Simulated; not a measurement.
# Ti: symmetry broken, then relaxed, part 3 of 3

This session takes Ti and sets out to disturb the structure and relax it again and break the symmetry and see whether a relaxation comes back.

DFT r2SCAN, scalar-relativistic, plane waves, PAW.

## Step 10: Zero of the scan

Input file input.yaml:

```yaml
crystal:
  lattice:
    - [-2.9357969437, 0.0, 0.0]
    - [0.0, 5.0849494672, 0.0]
    - [1.4678984718, -2.5424747336, -4.6361929033]
  atoms:
    - { symbol: Ti, position: [0.875, 0.2083333333, 0.75] }
    - { symbol: Ti, position: [0.375, 0.7083333333, 0.75] }
    - { symbol: Ti, position: [0.125, 0.7916666667, 0.25] }
    - { symbol: Ti, position: [0.625, 0.2916666667, 0.25] }
basis:
  ecutwfc: 500
kpoints:
  mp_grid: { grid: [12, 12, 12] }
hamiltonian:
  xc: r2scan
scf:
  occupations: { method: gaussian, width: 0.15 }
output:
  forces: true
  stress: true
  eigenvalues: true
```

On the command line:

```
> dft run input.yaml --threads 1 --pin off --max-ram 2560MiB --backend cpu --events-out ev --progress --plain --runs-dir out
```

Output:

```text
Warning: RAYON_NUM_THREADS=1 ignored (pool sized by the plan → 1); use --threads N
Engine: dft, aarch64-unknown-linux-gnu
Pseudopotentials: kind: paw
Pseudopotential: Ti, paw, valence charge 12, recommended cutoff 500 eV (meta_gga), Ti.paw
Functional definition: r2SCAN
  parameter k0 = 0.174
  parameter k1 = 0.065
  parameter a1 = 4.9479
  exchange = r2scan_x(k0 = k0, k1 = k1, a1 = a1)
  correlation = r2scan_c
Crystal: 4 atoms, lattice volume = 69.211 Å³
Basis set: ecut = 500 eV, 1749 PW (Γ), exchange–correlation on 96×160×180 points (64 copies of the dense FFT grid, shifted against one another)
Bands: 29, of which v1, the nominal top of the filled ones, is band 24 counted from 1 (23 counted from 0)
Symmetry: 16 space group operations
Space group: P63/mmc (ITA 194), of the structure as read, at distance tolerance 4.1e-5 Å
k-points: 280 of 1728
Non-local potential: Ti, projectors of the file, l = 0: 3, l = 1: 2, l = 2: 3, l = 3: 1
PAW form: soft (Blöchl's): semilocal exchange-correlation on the pseudo side does not see the compensation charge
PAW frozen core: Ti, regenerated for the run's functional (the file was generated under x = pbe(κ = 0.804, μ = 0.2195149727645171), c = pbe(β = 0.06672455060314922))
PAW one-centre angular grid: Ti, 590 points (default); XC on 160 Gauss nodes
Initial density: superposition of atomic densities (neutral atoms: chi_scale 0, normalization atom), corrected by the library's trained network
Initial wavefunctions: pseudopotential atomic-orbital guess
Functional: x = r2scan, c = r2scan; τ floored in thin density (d = 2e-4 eV/Å³)
SCF iter   1: F=—  HF=-10017.409536 eV  |F-HF|=—  |Δ(HF+E_count)|=         —  Δρ=1.66e-2  dr2=1.68e-1  dr2_τ=3.15e-2  ethr=1.77e-3  ⟨swp⟩=4.1  Hψ=31191  notcnv=0
preconditioner: auto → Kerker (q_TF=auto, 2.567 Å⁻¹)  [metal: Δε(μ)=0.006 eV  Ē_g=2.659 eV  σ=0.150 eV  W_gap=0.02  n_scr=20 (ndim 8)  ℏωp=17.9 eV  f_vac=0.000  D(μ)=3.37/eV (n_scr^D=38)]
SCF iter   2: F=—  HF=-10017.497043 eV  |F-HF|=—  |Δ(HF+E_count)|=   8.75e-2  Δρ=5.95e-3  dr2=2.11e-2  dr2_τ=1.60e-3  ethr=3.51e-4  ⟨swp⟩=2.0  Hψ=16960  notcnv=0  defer=15
SCF iter   3: F=—  HF=-10017.497022 eV  |F-HF|=—  |Δ(HF+E_count)|=   2.10e-5  Δρ=2.19e-3  dr2=2.07e-3  dr2_τ=2.48e-4  ethr=4.40e-5  ⟨swp⟩=2.1  Hψ=10715  notcnv=0  defer=15
SCF iter   4: F=—  HF=-10017.498683 eV  |F-HF|=—  |Δ(HF+E_count)|=   1.66e-3  Δρ=4.60e-4  dr2=8.83e-5  dr2_τ=3.30e-6  ethr=4.32e-6  ⟨swp⟩=3.0  Hψ=15474  notcnv=0  defer=15
SCF iter   5: F=—  HF=-10017.498725 eV  |F-HF|=—  |Δ(HF+E_count)|=   4.24e-5  Δρ=5.89e-5  dr2=1.21e-6  dr2_τ=9.46e-8  ethr=1.84e-7  ⟨swp⟩=2.2  Hψ=11850  notcnv=0  defer=14
SCF iter   6: F=-10017.498727 eV  HF=-10017.498727 eV  |F-HF|=3.08e-8  |Δ(HF+E_count)|=   1.89e-6  Δρ=1.15e-5  dr2=4.84e-8  dr2_τ=2.89e-9  ethr=2.08e-10  ⟨swp⟩=6.3  Hψ=31627  notcnv=0
SCF 1 converged in 6 iterations: F = -10017.498727 eV  dr2 = 4.84e-8
SCF converged after 6 iterations
Free energy (F): -10017.498727 eV
Harris-Foulkes:  -10017.498727 eV  (|F-HF|=3.08e-8)
Internal energy: -10017.459959 eV  (E = F + TS)
E sigma→0 (E₀):  -10017.479343 eV
Entropy (-TS):   -0.038768 eV (-9.692 meV/atom)
Fermi energy:    13.477526 eV
--- Per-component energies (eV) ---
  E_band       = -679.968158
  E_kinetic    = 1089.728793
  E_local      = -3229.654026  (includes V_loc(G=0)·N_el)
  E_nonlocal   = 28.964709
  E_hartree    = 1322.749811
  E_xc         = -371.440286
  E_vxc        = -530.888286  (∫ρ·V_xc dr)
  E_paw        = -4226.702915  (= ΣΔE_a)
  E_vpaw       = -720.119569  (= ΣTr[D̂ρ^β])
  E_aug_tail   = 0.000350  (compensation charges beyond the density's cutoff)
  E_vtau       = 36.493751  (kinetic-family band-sum trace: ∫τ·v_τ [+ j·A + Jᵃ·Aᵃ] dr)
  E_ewald      = -4630.092566
  E_core_change = -1.013829  (= ΣΔE_core)
  E_smearing   = -0.038768  (= −TS)
  E_closure    = -0.000000  (closes the sum)
  Σ components = -10017.498727   (vs F -10017.498727, Δ=0.00e0)
--- Forces (eV/Å), atoms counted from 1 ---
  atom   1  Ti     0.00000000     0.00050820     0.00000000
  atom   2  Ti     0.00000000     0.00050820     0.00000000
  atom   3  Ti    -0.00000000    -0.00050820    -0.00000000
  atom   4  Ti    -0.00000000    -0.00050820    -0.00000000
  max |Σ_I F_I| component: 6.94e-18 eV/Å
--- Stress (GPa, compression-positive) ---
       -0.008373       0.000000       0.000000
        0.000000       0.050482       0.000000
        0.000000       0.000000       0.079719
  P = ⅓ Tr σ = 0.0406 GPa (0.406 kbar)
--- Band table (eV; the first three rows and the last of 280) ---
  k-point 0: bands = ["-45.7783", "-45.6316", "-45.6298", "-45.6298", "-21.3316", "-21.2257", "-21.2257", "-20.7503", "-20.7503", "-20.7206", "-20.7206", "-20.6615", "-20.6614", "-20.5832", "-20.5563", "-20.5562", "6.8220", "10.6035", "10.7863", "10.7863", "12.6036", "12.6036", "14.0814", "14.3341", "14.3346", "14.4654", "14.7318", "14.7318", "14.8719"]
  k-point 1: bands = ["-45.7758", "-45.6359", "-45.6341", "-45.6236", "-21.3194", "-21.2398", "-21.1989", "-20.7846", "-20.7439", "-20.7292", "-20.6971", "-20.6597", "-20.6596", "-20.5966", "-20.5581", "-20.5581", "6.8842", "10.5699", "10.6822", "10.9291", "12.4534", "12.6749", "13.9814", "14.3037", "14.3042", "14.4288", "14.4936", "14.8371", "14.8376"]
  k-point 2: bands = ["-45.7686", "-45.6417", "-45.6415", "-45.6179", "-21.2834", "-21.2400", "-21.1617", "-20.8299", "-20.7657", "-20.7222", "-20.6751", "-20.6545", "-20.6544", "-20.6355", "-20.5634", "-20.5634", "7.0683", "10.4523", "10.6354", "11.0760", "12.3269", "12.5692", "13.7462", "14.2401", "14.2405", "14.3231", "14.4067", "14.6825", "14.7427"]
  k-point 279: bands = ["-45.6466", "-45.6466", "-45.6130", "-45.6130", "-21.2266", "-21.2266", "-21.1182", "-21.1182", "-20.8826", "-20.8826", "-20.7843", "-20.7843", "-20.7280", "-20.7280", "-20.6562", "-20.6562", "10.6541", "10.6541", "11.1764", "11.1764", "12.2997", "12.2997", "12.3024", "12.3024", "14.4213", "14.4213", "14.4784", "14.4784", "14.8300"]
```

Wall time 63 s (1 thread of Arm Neoverse V1, shared host); peak memory 0.89 GiB.

The cell is repeated 2 times, 4 atoms in all. The reference gives a free energy of -10017.4987 eV, pressure 0.04 GPa, largest force 0.001 eV/Å and gap on the mesh none (metal).

## Step 11: The disturbance

All atoms moved at random, sigma 0.1 Å a component, cell strained at random, sigma 0.03. Displacements in the unstrained cell, with the mean shift removed:

| atom | ux (Å) | uy (Å) | uz (Å) |
| --- | --- | --- | --- |
| Ti1 | 0.091 | 0.094 | -0.005 |
| Ti2 | -0.160 | -0.006 | 0.011 |
| Ti3 | -0.010 | -0.099 | -0.003 |
| Ti4 | 0.079 | 0.011 | -0.003 |

Strain (xx, yy, zz, yz, xz, xy; engineering shear): (-0.0098, -0.0128, -0.0393, -0.0004, 0.0010, -0.0249).

## Step 12: Single point of the disturbed structure

Input file input.yaml:

```yaml
crystal:
  lattice:
    - [-2.9070508995, 0.0365739549, -0.0015305642]
    - [-0.0633479482, 5.0198482675, -0.00089374]
    - [1.482782366, -2.5273962455, -4.4526199216]
  atoms:
    - { symbol: Ti, position: [0.8445697083, 0.2273307327, 0.7510385457] }
    - { symbol: Ti, position: [0.4281975072, 0.7059695515, 0.7476274421] }
    - { symbol: Ti, position: [0.128696673, 0.7724681524, 0.2505981014] }
    - { symbol: Ti, position: [0.5985361115, 0.2942315635, 0.2507359108] }
basis:
  ecutwfc: 500
kpoints:
  mp_grid: { grid: [12, 12, 12] }
hamiltonian:
  xc: r2scan
scf:
  occupations: { method: gaussian, width: 0.15 }
output:
  forces: true
  stress: true
  eigenvalues: true
```

On the command line:

```
> dft run input.yaml --threads 1 --pin off --max-ram 2560MiB --backend cpu --events-out ev --progress --plain --runs-dir out
```

Output:

```text
Warning: RAYON_NUM_THREADS=1 ignored (pool sized by the plan → 1); use --threads N
[... 9 set-up lines as earlier in the session ...]
Crystal: 4 atoms, lattice volume = 64.984 Å³
Basis set: ecut = 500 eV, 1655 PW (Γ), exchange–correlation on 96×160×160 points (64 copies of the dense FFT grid, shifted against one another)
Bands: 29, of which v1, the nominal top of the filled ones, is band 24 counted from 1 (23 counted from 0)
Symmetry: 1 space group operations
Space group: P1 (ITA 1), of the structure as read, at distance tolerance 4.0e-5 Å
k-points: 868 of 1728 (time reversal used)
[... 7 set-up lines as earlier in the session ...]
SCF iter   1: F=—  HF=-10017.018241 eV  |F-HF|=—  |Δ(HF+E_count)|=         —  Δρ=1.60e-2  dr2=1.42e-1  dr2_τ=4.14e-2  ethr=1.77e-3  ⟨swp⟩=4.0  Hψ=97667  notcnv=0
preconditioner: auto → Kerker (q_TF=auto, 2.594 Å⁻¹)  [metal: Δε(μ)=0.001 eV  Ē_g=2.770 eV  σ=0.150 eV  W_gap=0.00  n_scr=20 (ndim 8)  ℏωp=18.4 eV  f_vac=0.000  D(μ)=4.11/eV (n_scr^D=42)]
SCF iter   2: F=—  HF=-10017.150385 eV  |F-HF|=—  |Δ(HF+E_count)|=   1.32e-1  Δρ=6.23e-3  dr2=2.10e-2  dr2_τ=1.39e-3  ethr=2.96e-4  ⟨swp⟩=2.0  Hψ=53485  notcnv=0  defer=22
SCF iter   3: F=—  HF=-10017.151459 eV  |F-HF|=—  |Δ(HF+E_count)|=   1.07e-3  Δρ=2.57e-3  dr2=4.32e-3  dr2_τ=3.44e-4  ethr=4.38e-5  ⟨swp⟩=2.7  Hψ=44177  notcnv=0  defer=22
SCF iter   4: F=—  HF=-10017.153264 eV  |F-HF|=—  |Δ(HF+E_count)|=   1.81e-3  Δρ=2.64e-3  dr2=8.01e-3  dr2_τ=3.66e-4  ethr=9.00e-6  ⟨swp⟩=2.0  Hψ=32711  notcnv=0  defer=22
Error: SIGTERM received: cancelled by the caller after 4 completed SCF iterations
```

Wall time 2.5 min (1 thread of Arm Neoverse V1, shared host).

Time ran out before the run ended; nothing from it is used below.

## Step 13: Breaking the symmetry

All atoms moved at random, sigma 0.1 Å a component, cell strained at random, sigma 0.01. Displacements in the unstrained cell, with the mean shift removed:

| atom | ux (Å) | uy (Å) | uz (Å) |
| --- | --- | --- | --- |
| Ti1 | 0.000 | 0.025 | 0.045 |
| Ti2 | 0.039 | -0.064 | -0.199 |
| Ti3 | -0.036 | 0.021 | 0.122 |
| Ti4 | -0.002 | 0.018 | 0.032 |

Strain (xx, yy, zz, yz, xz, xy; engineering shear): (0.0095, -0.0175, 0.0132, 0.0071, -0.0049, -0.0060).

## Step 14: Single point of the disturbed structure

Input file input.yaml:

```yaml
crystal:
  lattice:
    - [-2.9638205127, 0.008782809, 0.0071902141]
    - [-0.0152122714, 4.9961157811, 0.0180867336]
    - [1.5008711349, -2.5189398396, -4.7098088641]
  atoms:
    - { symbol: Ti, position: [0.8702835094, 0.2083742761, 0.740276941] }
    - { symbol: Ti, position: [0.3833020766, 0.7171494078, 0.7929109796] }
    - { symbol: Ti, position: [0.1241114979, 0.7826364656, 0.2237143231] }
    - { symbol: Ti, position: [0.6223029161, 0.2918398505, 0.2430977563] }
basis:
  ecutwfc: 500
kpoints:
  mp_grid: { grid: [12, 12, 12] }
hamiltonian:
  xc: r2scan
scf:
  occupations: { method: gaussian, width: 0.15 }
output:
  forces: true
  stress: true
  eigenvalues: true
```

On the command line:

```
> dft run input.yaml --threads 1 --pin off --max-ram 2560MiB --backend cpu --events-out ev --progress --plain --runs-dir out
```

Output:

```text
Warning: RAYON_NUM_THREADS=1 ignored (pool sized by the plan → 1); use --threads N
[... 9 set-up lines as earlier in the session ...]
Crystal: 4 atoms, lattice volume = 69.552 Å³
Basis set: ecut = 500 eV, 1763 PW (Γ), exchange–correlation on 96×160×180 points (64 copies of the dense FFT grid, shifted against one another)
Bands: 29, of which v1, the nominal top of the filled ones, is band 24 counted from 1 (23 counted from 0)
[... 1 set-up line as earlier in the session ...]
Space group: P1 (ITA 1), of the structure as read, at distance tolerance 4.1e-5 Å
k-points: 868 of 1728 (time reversal used)
[... 7 set-up lines as earlier in the session ...]
SCF iter   1: F=—  HF=-10017.091152 eV  |F-HF|=—  |Δ(HF+E_count)|=         —  Δρ=1.75e-2  dr2=2.13e-1  dr2_τ=3.41e-2  ethr=1.77e-3  ⟨swp⟩=4.1  Hψ=97599  notcnv=0
preconditioner: auto → Kerker (q_TF=auto, 2.565 Å⁻¹)  [metal: Δε(μ)=0.005 eV  Ē_g=2.634 eV  σ=0.150 eV  W_gap=0.02  n_scr=20 (ndim 8)  ℏωp=17.8 eV  f_vac=0.000  D(μ)=3.98/eV (n_scr^D=38)]
SCF iter   2: F=—  HF=-10017.181066 eV  |F-HF|=—  |Δ(HF+E_count)|=   8.99e-2  Δρ=7.25e-3  dr2=3.80e-2  dr2_τ=2.71e-3  ethr=4.44e-4  ⟨swp⟩=2.3  Hψ=54128  notcnv=0  defer=11
SCF iter   3: F=—  HF=-10017.182869 eV  |F-HF|=—  |Δ(HF+E_count)|=   1.80e-3  Δρ=5.61e-3  dr2=3.95e-2  dr2_τ=1.99e-3  ethr=7.91e-5  ⟨swp⟩=2.0  Hψ=35801  notcnv=0  defer=11
Error: SIGTERM received: cancelled by the caller after 3 completed SCF iterations
```

Wall time 2.2 min (1 thread of Arm Neoverse V1, shared host).

The run hit its time limit, so its numbers aren't used.

## Step 15: Results

This closing draws on all 3 parts. Changes of volume or cell count from the first structure of part 1.

| quantity | value |
| --- | --- |
| cost of the disturbance (symmetry broken, then relaxed, step 5) | 324.2 meV/atom |
| end of the relaxation, from the reference (symmetry broken, then relaxed, step 5) | -0.0 meV/atom |
| final space group (symmetry broken, then relaxed, step 5) | P6_3/mmc (tolerance 0.05 Å; reference P6_3/mmc) |
| volume change (symmetry broken, then relaxed, step 5) | +0.04 % |
| step 3, run with ecutwfc 20 eV (against step 2) | refused |
| step 7, run with lower_state_search light (against step 6) | 0.0 meV/atom |
| step 9, run with lower_state_search off (against step 8) | 0.0 meV/atom |

Symmetry broken, then relaxed, step 5: the relaxation returns to the undisturbed structure, within 1.5 meV/atom: a sign of a true local minimum against this disturbance. Symmetry broken, then relaxed, step 11: this part did not finish, so it gives no result. Symmetry broken, then relaxed, step 13: this part did not finish, so it gives no result. Against the measured lattice constant a of Ti, 2.9536 Å (298 K; “Impact of oxygen ordering on titanium lattice parameters”, 2024, arxiv:2402.07147), the calculated 2.936 Å is off by -0.6 %. 4 values of this kind are on record (2.9536 to 2.9646 Å); this one was drawn at random, colder ones first, those with a stated uncertainty first. That is the cell relaxed with r2SCAN. A measured lattice constant c of Ti is 4.685 Å (298 K; “Impact of oxygen ordering on titanium lattice parameters”, 2024, arxiv:2402.07147); the calculated 4.639 Å misses it by -1.0 %. 4 values of this kind are on record (4.685 to 4.7036 Å); this one was drawn at random, colder ones first, those with a stated uncertainty first. The calculation is for a static lattice.
